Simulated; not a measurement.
# CH on Pt (211), part 2 of 4

The task, for Pt: cut and relax a (211) slab, then compare the adsorption sites of CH.

DFT PBE, scalar-relativistic, plane waves, PAW.

### Step 4. CH put at a top (Pt) site

Contents of input.yaml:

```yaml
crystal:
  lattice:
    - [5.6145890043, 0.0, 0.0]
    - [0.0, 6.876439088, 0.0]
    - [0.0, 0.0, 27.3935650643]
  atoms:
    - { symbol: Pt, position: [0.25, 0.6666666667, 0.3102918507] }
    - { symbol: Pt, position: [0.75, 0.6666666667, 0.3102918507] }
    - { symbol: Pt, position: [0.5, 0.3333333333, 0.339875299] }
    - { symbol: Pt, position: [0.0, 0.3333333333, 0.339875299] }
    - { symbol: Pt, position: [0.75, 0.0, 0.3694587474] }
    - { symbol: Pt, position: [0.25, 0.0, 0.3694587474] }
    - { symbol: Pt, position: [0.0, 0.6666666667, 0.3990421959] }
    - { symbol: Pt, position: [0.5, 0.6666666667, 0.3990421959] }
    - { symbol: Pt, position: [0.25, 0.3333333333, 0.4286256442] }
    - { symbol: Pt, position: [0.75, 0.3333333333, 0.4286256442] }
    - { symbol: Pt, position: [0.5, 0.0114412223, 0.4601859957] }
    - { symbol: Pt, position: [0.0, 0.0114412223, 0.4601859957] }
    - { symbol: Pt, position: [0.75, 0.6718638128, 0.4844303033] }
    - { symbol: Pt, position: [0.25, 0.6718638128, 0.4844303033] }
    - { symbol: Pt, position: [0.0, 0.3523262088, 0.5235197368] }
    - { symbol: Pt, position: [0.5, 0.3523262088, 0.5235197368] }
    - { symbol: Pt, position: [0.25, 0.0329291503, 0.5492035866] }
    - { symbol: Pt, position: [0.75, 0.0329291503, 0.5492035866] }
    - { symbol: Pt, position: [0.5, 0.7065577599, 0.5687027283] }
    - { symbol: Pt, position: [0.0, 0.7065577599, 0.5687027283] }
    - { symbol: C, position: [0.0, 0.7065577599, 0.6460931664] }
    - { symbol: H, position: [0.0, 0.7065577599, 0.6862485823] }
basis:
  ecutwfc: 420
kpoints:
  mp_grid: { grid: [5, 4, 1] }
hamiltonian:
  xc: pbe
scf:
  occupations: { method: gaussian, width: 0.1 }
output:
  forces: true
  eigenvalues: true
relax:
  adjacent_minimum: "off"
  f_tol: 0.03
  max_steps: 70
  constraints: [{ sites: [0, 1, 2, 3, 4, 5, 6, 7, 8, 9] }]
efield:
  axis: 3
  dipole_correction: true
```

Run with:

```sh
$ dft run input.yaml --threads 4 --pin off --max-ram 10240MiB --backend cpu --events-out ev --progress --plain --runs-dir out
```

The program printed:

```text
Warning: RAYON_NUM_THREADS=4 ignored (pool sized by the plan → 4); use --threads N
Engine: dft, aarch64-unknown-linux-gnu
Pseudopotentials: kind: paw
Pseudopotential: Pt, paw, valence charge 18, recommended cutoff 420 eV (normal), Pt.paw
Pseudopotential: C, paw, valence charge 4, recommended cutoff 420 eV (normal), C.paw
Pseudopotential: H, paw, valence charge 1, recommended cutoff 420 eV (normal), H.paw
Functional definition: PBE
  parameter kappa = 0.804
  parameter beta = 0.06672455060314922
  exchange = pbe_x(kappa = kappa, mu = beta*pi^2/3)
  correlation = pbe_c(beta = beta)
Crystal: 22 atoms, lattice volume = 1057.621 Å³
Basis set: ecut = 420 eV, 20695 PW (Γ), exchange–correlation on 80×96×384 points (8 copies of the dense FFT grid, shifted against one another)
Bands: 219, of which v1, the nominal top of the filled ones, is band 183 counted from 1 (182 counted from 0)
Symmetry: 2 space group operations
Space group: Pm (ITA 6), of the structure as read, at distance tolerance 1.0e-4 Å
k-points: 9 of 20 (time reversal used)
Non-local potential: Pt, projectors of the file, l = 0: 3, l = 1: 2, l = 2: 2, l = 3: 1
Non-local potential: C, projectors of the file, l = 0: 2, l = 1: 2, l = 2: 1
Non-local potential: H, projectors of the file, l = 0: 2, l = 1: 1
PAW form: soft (Blöchl's): semilocal exchange-correlation on the pseudo side does not see the compensation charge
PAW one-centre angular grid: Pt, 590 points (default); XC on 64 Gauss nodes
PAW one-centre angular grid: C, 110 points (default); XC on 64 Gauss nodes
PAW one-centre angular grid: H, 110 points (default); XC on 64 Gauss nodes
Initial density: superposition of atomic densities (neutral atoms: chi_scale 0, normalization atom), corrected by the library's trained network
Initial wavefunctions: pseudopotential atomic-orbital guess
Functional: x = pbe(κ = 0.804, μ = 0.2195149727645171), c = pbe(β = 0.06672455060314922)
SCF iter   1: F=—  HF=-250715.356806 eV  |F-HF|=—  |Δ(HF+E_count)|=         —  Δρ=1.05e-2  dr2=1.04e1  ethr=1.77e-3  p=0.104 e·Å  D=1.78e-2 V/Å  ΔV_dip=-0.49 eV  dr2_dipole=3.07e0  V_vac-E_F(+/−)=4.62/5.11 eV  ⟨swp⟩=7.7  Hψ=8166  notcnv=0  defer=103
efield: sawtooth ramp at fractional position 0.9483 (placed from the atoms, in the widest stretch of the axis that holds none; the zero of the levels goes with the place), width 0.1000; the density the first Hamiltonian is built on has a dipole p = 0.104 e·Å; the dipole correction subtracts the counter field D = 1.78e-2 V/Å, which shifts the + side's vacuum level by -0.49 eV against the − side's; the planar-averaged density in the ramp window peaks in size at 1.3e-5 e/Å³
preconditioner: auto → LDOS  [metal: Δε(μ)=0.007 eV  Ē_g=6.629 eV  σ=0.100 eV  W_gap=0.04  n_scr=210 (ndim 8)  ℏωp=16.3 eV  f_vac=0.629  D(μ)=34.48/eV (n_scr^D=256)  β→1.0]
SCF iter   2: F=—  HF=-250715.195060 eV  |F-HF|=—  |Δ(HF+E_count)|=   1.62e-1  Δρ=3.94e-3  dr2=2.13e-1  ethr=1.77e-3  p=0.236 e·Å  D=4.04e-2 V/Å  ΔV_dip=-1.11 eV  dr2_dipole=1.01e-2  V_vac-E_F(+/−)=4.42/5.53 eV  ⟨swp⟩=1.4  Hψ=2284  notcnv=0  defer=170
SCF iter   3: F=—  HF=-250715.192818 eV  |F-HF|=—  |Δ(HF+E_count)|=   2.24e-3  Δρ=2.42e-3  dr2=1.30e-1  ethr=5.84e-5  p=0.230 e·Å  D=3.94e-2 V/Å  ΔV_dip=-1.08 eV  dr2_dipole=1.98e-5  V_vac-E_F(+/−)=4.38/5.46 eV  ⟨swp⟩=3.2  Hψ=3922  notcnv=0  defer=201
SCF iter   4: F=—  HF=-250715.172137 eV  |F-HF|=—  |Δ(HF+E_count)|=   2.07e-2  Δρ=7.13e-4  dr2=1.49e-2  ethr=3.55e-5  p=0.241 e·Å  D=4.12e-2 V/Å  ΔV_dip=-1.13 eV  dr2_dipole=3.60e-5  V_vac-E_F(+/−)=4.39/5.52 eV  ⟨swp⟩=2.0  Hψ=2685  notcnv=0  defer=201
SCF iter   5: F=—  HF=-250715.171813 eV  |F-HF|=—  |Δ(HF+E_count)|=   3.24e-4  Δρ=3.71e-4  dr2=4.64e-3  ethr=4.09e-6  p=0.242 e·Å  D=4.13e-2 V/Å  ΔV_dip=-1.13 eV  dr2_dipole=3.99e-5  V_vac-E_F(+/−)=4.38/5.52 eV  ⟨swp⟩=2.0  Hψ=2756  notcnv=0  defer=173
SCF iter   6: F=—  HF=-250715.171699 eV  |F-HF|=—  |Δ(HF+E_count)|=   1.15e-4  Δρ=1.44e-4  dr2=7.30e-4  ethr=1.27e-6  p=0.243 e·Å  D=4.16e-2 V/Å  ΔV_dip=-1.14 eV  dr2_dipole=1.46e-5  V_vac-E_F(+/−)=4.38/5.52 eV  ⟨swp⟩=1.9  Hψ=2338  notcnv=0  defer=171
SCF iter   7: F=—  HF=-250715.171689 eV  |F-HF|=—  |Δ(HF+E_count)|=   9.98e-6  Δρ=5.22e-5  dr2=5.43e-5  ethr=2.00e-7  p=0.243 e·Å  D=4.16e-2 V/Å  ΔV_dip=-1.14 eV  dr2_dipole=5.62e-7  V_vac-E_F(+/−)=4.39/5.53 eV  ⟨swp⟩=1.9  Hψ=2378  notcnv=0  defer=171
SCF iter   8: F=-250715.171713 eV  HF=-250715.171714 eV  |F-HF|=1.54e-6  |Δ(HF+E_count)|=   2.56e-5  Δρ=2.03e-5  dr2=9.90e-6  ethr=6.16e-9  p=0.243 e·Å  D=4.16e-2 V/Å  ΔV_dip=-1.14 eV  dr2_dipole=6.42e-10  V_vac-E_F(+/−)=4.39/5.53 eV  ⟨swp⟩=19.3  Hψ=9793  notcnv=0
SCF 1 converged in 8 iterations: F = -250715.171713 eV  dr2 = 9.90e-6
relax step   1: F+E_penalty+E_count = -250715.17171263 eV  Δ(F+E_penalty+E_count) = +0.000e0 eV  max|allowed force component| = 5.376e0 eV/Å  Δτ_max = 0.0000 Å  (8 SCF iters, dr2 threshold 2.25e-5 eV, accepted)
[... from here on, the SCF cycles and remarks between the steps are left out ...]
relax step   2: F+E_penalty+E_count = -250716.63365414 eV  Δ(F+E_penalty+E_count) = -1.462e0 eV  max|allowed force component| = 1.574e0 eV/Å  Δτ_max = 0.1995 Å  (7 SCF iters, dr2 threshold 1.00e-4 eV, accepted)
relax step   3: F+E_penalty+E_count = -250716.64210363 eV  Δ(F+E_penalty+E_count) = -8.449e-3 eV  max|allowed force component| = 2.694e0 eV/Å  Δτ_max = 0.1928 Å  (6 SCF iters, dr2 threshold 1.00e-4 eV, accepted)
relax step   4: F+E_penalty+E_count = -250716.72070883 eV  Δ(F+E_penalty+E_count) = -7.861e-2 eV  max|allowed force component| = 1.396e-1 eV/Å  Δτ_max = 0.1455 Å  (6 SCF iters, dr2 threshold 1.00e-4 eV, accepted)
relax step   5: F+E_penalty+E_count = -250716.72472795 eV  Δ(F+E_penalty+E_count) = -4.019e-3 eV  max|allowed force component| = 9.807e-2 eV/Å  Δτ_max = 0.0832 Å  (7 SCF iters, dr2 threshold 1.22e-6 eV, accepted)
relax step   6: F+E_penalty+E_count = -250716.72930684 eV  Δ(F+E_penalty+E_count) = -4.579e-3 eV  max|allowed force component| = 2.021e-1 eV/Å  Δτ_max = 0.1951 Å  (10 SCF iters, accepted)
relax step   7: F+E_penalty+E_count = -250716.73124492 eV  Δ(F+E_penalty+E_count) = -1.938e-3 eV  max|allowed force component| = 2.771e-1 eV/Å  Δτ_max = 0.1836 Å  (6 SCF iters, dr2 threshold 2.02e-5 eV, accepted)
relax step   8: F+E_penalty+E_count = -250716.73198212 eV  Δ(F+E_penalty+E_count) = -7.372e-4 eV  max|allowed force component| = 5.409e-1 eV/Å  Δτ_max = 0.1272 Å  (5 SCF iters, dr2 threshold 7.68e-5 eV, accepted)
relax step   9: F+E_penalty+E_count = -250716.73474496 eV  Δ(F+E_penalty+E_count) = -2.763e-3 eV  max|allowed force component| = 1.688e-1 eV/Å  Δτ_max = 0.0571 Å  (4 SCF iters, dr2 threshold 1.00e-4 eV, accepted)
relax step  10: F+E_penalty+E_count = -250716.73620989 eV  Δ(F+E_penalty+E_count) = -1.465e-3 eV  max|allowed force component| = 2.783e-1 eV/Å  Δτ_max = 0.1886 Å  (9 SCF iters, dr2 threshold 2.77e-6 eV, accepted)
relax step  11: F+E_penalty+E_count = -250716.73830495 eV  Δ(F+E_penalty+E_count) = -2.095e-3 eV  max|allowed force component| = 1.743e-1 eV/Å  Δτ_max = 0.0153 Å  (6 SCF iters, dr2 threshold 7.54e-6 eV, accepted)
relax step  12: F+E_penalty+E_count = -250716.74134178 eV  Δ(F+E_penalty+E_count) = -3.037e-3 eV  max|allowed force component| = 4.854e-2 eV/Å  Δτ_max = 0.1012 Å  (5 SCF iters, dr2 threshold 1.19e-5 eV, accepted)
relax step  13: F+E_penalty+E_count = -250716.74173837 eV  Δ(F+E_penalty+E_count) = -3.966e-4 eV  max|allowed force component| = 2.902e-2 eV/Å  Δτ_max = 0.0814 Å  (10 SCF iters, accepted)
relax step  14: F+E_penalty+E_count = -250716.74228672 eV  Δ(F+E_penalty+E_count) = -5.484e-4 eV  max|allowed force component| = 2.137e-2 eV/Å  Δτ_max = 0.0357 Å  (8 SCF iters, accepted)
SCF converged after 8 iterations
Free energy (F): -250716.742287 eV
Harris-Foulkes:  -250716.742287 eV  (|F-HF|=3.79e-8)
Internal energy: -250716.546637 eV  (E = F + TS)
E sigma→0 (E₀):  -250716.644462 eV
Entropy (-TS):   -0.195650 eV (-8.893 meV/atom)
Fermi energy:    3.256186 eV
Dipole field:    D = 0.048765 V/Å  (p = 0.285023 e·Å, saw-weighted, corrected)
Work function:   Φ+ = 4.2026 eV   Φ− = 5.5385 eV
Levels:          The Fermi level and band energies are counted from a zero that moves with the ramp; work functions are not
--- Per-component energies (eV) ---
  E_band       = -9683.695045
  E_kinetic    = 12814.796275
  E_local      = -722807.146516  (includes V_loc(G=0)·N_el)
  E_nonlocal   = 4030.515457
  E_hartree    = 354062.606630
  E_xc         = -5269.577267
  E_vxc        = -6095.666476  (∫ρ·V_xc dr)
  E_paw        = -189178.800257  (= ΣΔE_a)
  E_vpaw       = -5776.808707  (= ΣTr[D̂ρ^β])
  E_aug_tail   = 0.002752  (compensation charges beyond the density's cutoff)
  E_efield     = 0.006950  (sawtooth field / dipole correction)
  E_vefield    = 25.390942  (∫n·V_field dr)
  E_ewald      = 295631.049339
  E_smearing   = -0.195650  (= −TS)
  E_closure    = 0.000000  (closes the sum)
  Σ components = -250716.742287   (vs F -250716.742287, Δ=0.00e0)
--- Forces (eV/Å), atoms counted from 1 ---
  atom   1  Pt    -0.10981245    -0.29085430     0.81403126
  atom   2  Pt     0.10981245    -0.29085430     0.81403126
  atom   3  Pt     0.00000000    -0.03438410    -0.13413517
  atom   4  Pt     0.00000000    -0.08554731    -0.14716859
  atom   5  Pt    -0.01095324     0.16931133    -0.65273439
  atom   6  Pt     0.01095324     0.16931133    -0.65273439
  atom   7  Pt     0.00000000     0.35353303    -0.10816861
  atom   8  Pt     0.00000000     0.37903805    -0.18259190
  atom   9  Pt     0.06940696    -0.18070206     0.12290603
  atom  10  Pt    -0.06940696    -0.18070206     0.12290603
  atom  11  Pt     0.00000000     0.00149777     0.00381072
  atom  12  Pt     0.00000000    -0.00026553     0.00267060
  atom  13  Pt    -0.00156028     0.00317434    -0.00435680
  atom  14  Pt     0.00156028     0.00317434    -0.00435680
  atom  15  Pt     0.00000000    -0.01254580    -0.00330000
  atom  16  Pt     0.00000000     0.00430539    -0.00043905
  atom  17  Pt    -0.00443800    -0.00729811     0.00360456
  atom  18  Pt     0.00443800    -0.00729811     0.00360456
  atom  19  Pt     0.00000000     0.00190401    -0.00011176
  atom  20  Pt     0.00000000     0.00806524    -0.00156632
  atom  21  C      0.00000000    -0.01072772     0.02136879
  atom  22  H      0.00000000     0.00785932    -0.01722470
  max |Σ_I F_I| component: 4.53e-5 eV/Å
--- Band table (eV; the first three rows and the last of 9) ---
  k-point 0: bands = ["-96.5102", "-95.2226", "-95.2121", "-95.1876", "-95.0308", "-94.9790", "-94.9694", "-94.9671", "-94.9423", "-94.8907", "-94.8818", "-94.8767", "-94.7672", "-94.6673", "-94.6583", "-94.5937", "-94.5840", "-94.4688", "-94.2565", "-94.2473", "-51.3625", "-50.4077", "-50.3187", "-49.5975", "-49.5391", "-49.5346", "-49.4497", "-49.4279", "-49.4256", "-49.4133", "-49.3805", "-49.3744", "-49.3400", "-49.3229", "-49.3170", "-49.3114", "-49.2831", "-49.2464", "-49.2390", "-49.2243", "-49.2219", "-49.2096", "-49.1941", "-49.1917", "-49.1844", "-49.1804", "-49.1656", "-49.1384", "-49.1158", "-49.1106", "-49.1005", "-49.0959", "-49.0692", "-49.0579", "-49.0344", "-49.0115", "-49.0062", "-48.9945", "-48.9831", "-48.9471", "-48.9151", "-48.9042", "-48.8978", "-48.8909", "-48.8645", "-48.8158", "-48.7774", "-48.7733", "-48.6949", "-48.6938", "-48.6089", "-48.5940", "-48.5750", "-48.5720", "-48.5588", "-48.4935", "-48.4790", "-48.4677", "-48.3516", "-48.3372", "-8.9842", "-5.8458", "-4.7681", "-4.2206", "-3.3436", "-3.1363", "-3.0545", "-2.9983", "-2.9625", "-2.9382", "-2.9188", "-2.7759", "-2.6809", "-2.4875", "-2.4610", "-2.4041", "-2.4002", "-2.3158", "-2.2870", "-2.2493", "-2.1367", "-2.0574", "-1.9666", "-1.9245", "-1.7134", "-1.4440", "-1.2810", "-1.2251", "-1.0752", "-0.9903", "-0.8002", "-0.7614", "-0.7388", "-0.6737", "-0.6332", "-0.5925", "-0.5549", "-0.5022", "-0.4410", "-0.3167", "-0.2381", "-0.1932", "-0.1781", "-0.0988", "-0.0572", "0.0482", "0.0926", "0.1416", "0.1657", "0.1893", "0.2415", "0.3499", "0.3542", "0.3783", "0.4393", "0.4570", "0.4656", "0.4679", "0.5489", "0.6135", "0.6181", "0.7848", "0.8005", "0.8693", "1.0424", "1.0746", "1.0861", "1.1924", "1.2363", "1.3359", "1.4289", "1.4467", "1.4998", "1.6152", "1.6622", "1.8248", "1.8335", "1.8957", "2.0582", "2.0643", "2.1581", "2.1976", "2.3461", "2.4541", "2.4760", "2.5056", "2.5884", "2.6590", "2.7317", "2.7998", "2.8950", "2.9904", "3.0470", "3.0697", "3.0739", "3.1218", "3.1606", "3.2020", "3.2173", "3.2722", "3.3230", "3.3854", "3.4567", "3.5379", "3.6370", "3.6455", "3.6730", "3.7342", "3.9335", "3.9843", "4.2761", "4.9392", "5.1852", "5.2523", "5.2564", "5.6297", "5.7654", "5.8556", "6.1643", "6.3463", "6.4167", "7.0231", "7.1906", "7.1997", "7.3499", "7.5886", "7.6719", "7.8327", "8.1014", "8.4582", "8.7352", "9.0257", "9.0808", "9.1615", "9.4949", "9.7211", "9.8015", "9.9718", "10.1068"]
[... 3 lines left out ...]
--- Relaxed structure (14 steps of the walk, 14 accepted, 0 SCFs on fresh bases) ---
  F+E_penalty+E_count = -250716.74228672 eV   max|allowed force component| = 2.137e-2 eV/Å
  atoms:
    - { symbol: Pt, position: [0.25, 0.6666666666999999, 0.3102918506999999] }
    - { symbol: Pt, position: [0.7499999999999999, 0.6666666666999999, 0.3102918506999999] }
    - { symbol: Pt, position: [0.5, 0.3333333332999999, 0.33987529899999996] }
    - { symbol: Pt, position: [0.0, 0.3333333332999999, 0.33987529899999996] }
    - { symbol: Pt, position: [0.7499999999999999, 0.0, 0.36945874739999995] }
    - { symbol: Pt, position: [0.25, 0.0, 0.36945874739999995] }
    - { symbol: Pt, position: [0.0, 0.6666666666999999, 0.39904219589999995] }
    - { symbol: Pt, position: [0.5, 0.6666666666999999, 0.39904219589999995] }
    - { symbol: Pt, position: [0.25, 0.3333333332999999, 0.4286256441999999] }
    - { symbol: Pt, position: [0.7499999999999999, 0.3333333332999999, 0.4286256441999999] }
    - { symbol: Pt, position: [0.5, 0.002229715939548739, 0.4591456108638838] }
    - { symbol: Pt, position: [0.0, 0.006434777853331995, 0.45907165012210477] }
    - { symbol: Pt, position: [0.755968185584977, 0.6651091262477713, 0.4870032720119303] }
    - { symbol: Pt, position: [0.24403181441502303, 0.6651091262477713, 0.4870032720119303] }
    - { symbol: Pt, position: [0.0, 0.334325833664207, 0.5213733478767736] }
    - { symbol: Pt, position: [0.5, 0.33696939626166883, 0.5210355803114886] }
    - { symbol: Pt, position: [0.24959839530068972, 0.015721948943749772, 0.5478140456396539] }
    - { symbol: Pt, position: [0.75040160469931, 0.015721948943749772, 0.5478140456396539] }
    - { symbol: Pt, position: [0.5, 0.6875921221399185, 0.5695919727127826] }
    - { symbol: Pt, position: [0.0, 0.6782786753417239, 0.575379850415871] }
    - { symbol: C, position: [0.0, 0.6031991373663461, 0.6360540191082935] }
    - { symbol: H, position: [0.0, 0.5237733291945423, 0.6708222142045962] }
```

It took 36 min on 4 threads of Arm Neoverse N1, shared host; peak memory 4.6 GiB.

Relaxation path:

| step | energy from step 1 (eV/cell) | largest force component (eV/Å) |
| --- | --- | --- |
| 1 | 0.0000 | 5.3756 |
| 2 | -1.4619 | 1.5744 |
| 3 | -1.4704 | 2.6945 |
| 4 | -1.5490 | 0.1396 |
| 5 | -1.5530 | 0.0981 |
| 6 | -1.5576 | 0.2021 |
| 7 | -1.5595 | 0.2771 |
| 8 | -1.5603 | 0.5409 |
| 9 | -1.5630 | 0.1688 |
| 10 | -1.5645 | 0.2783 |
| 11 | -1.5666 | 0.1743 |
| 12 | -1.5696 | 0.0485 |
| 13 | -1.5700 | 0.0290 |
| 14 | -1.5706 | 0.0214 |

Step 1 is the start.

From the log: work function 4.20 eV (top face), 5.54 eV (bottom face); dipole along +c 0.285 e·Å per cell.

(Continued in part 3 of 4.)
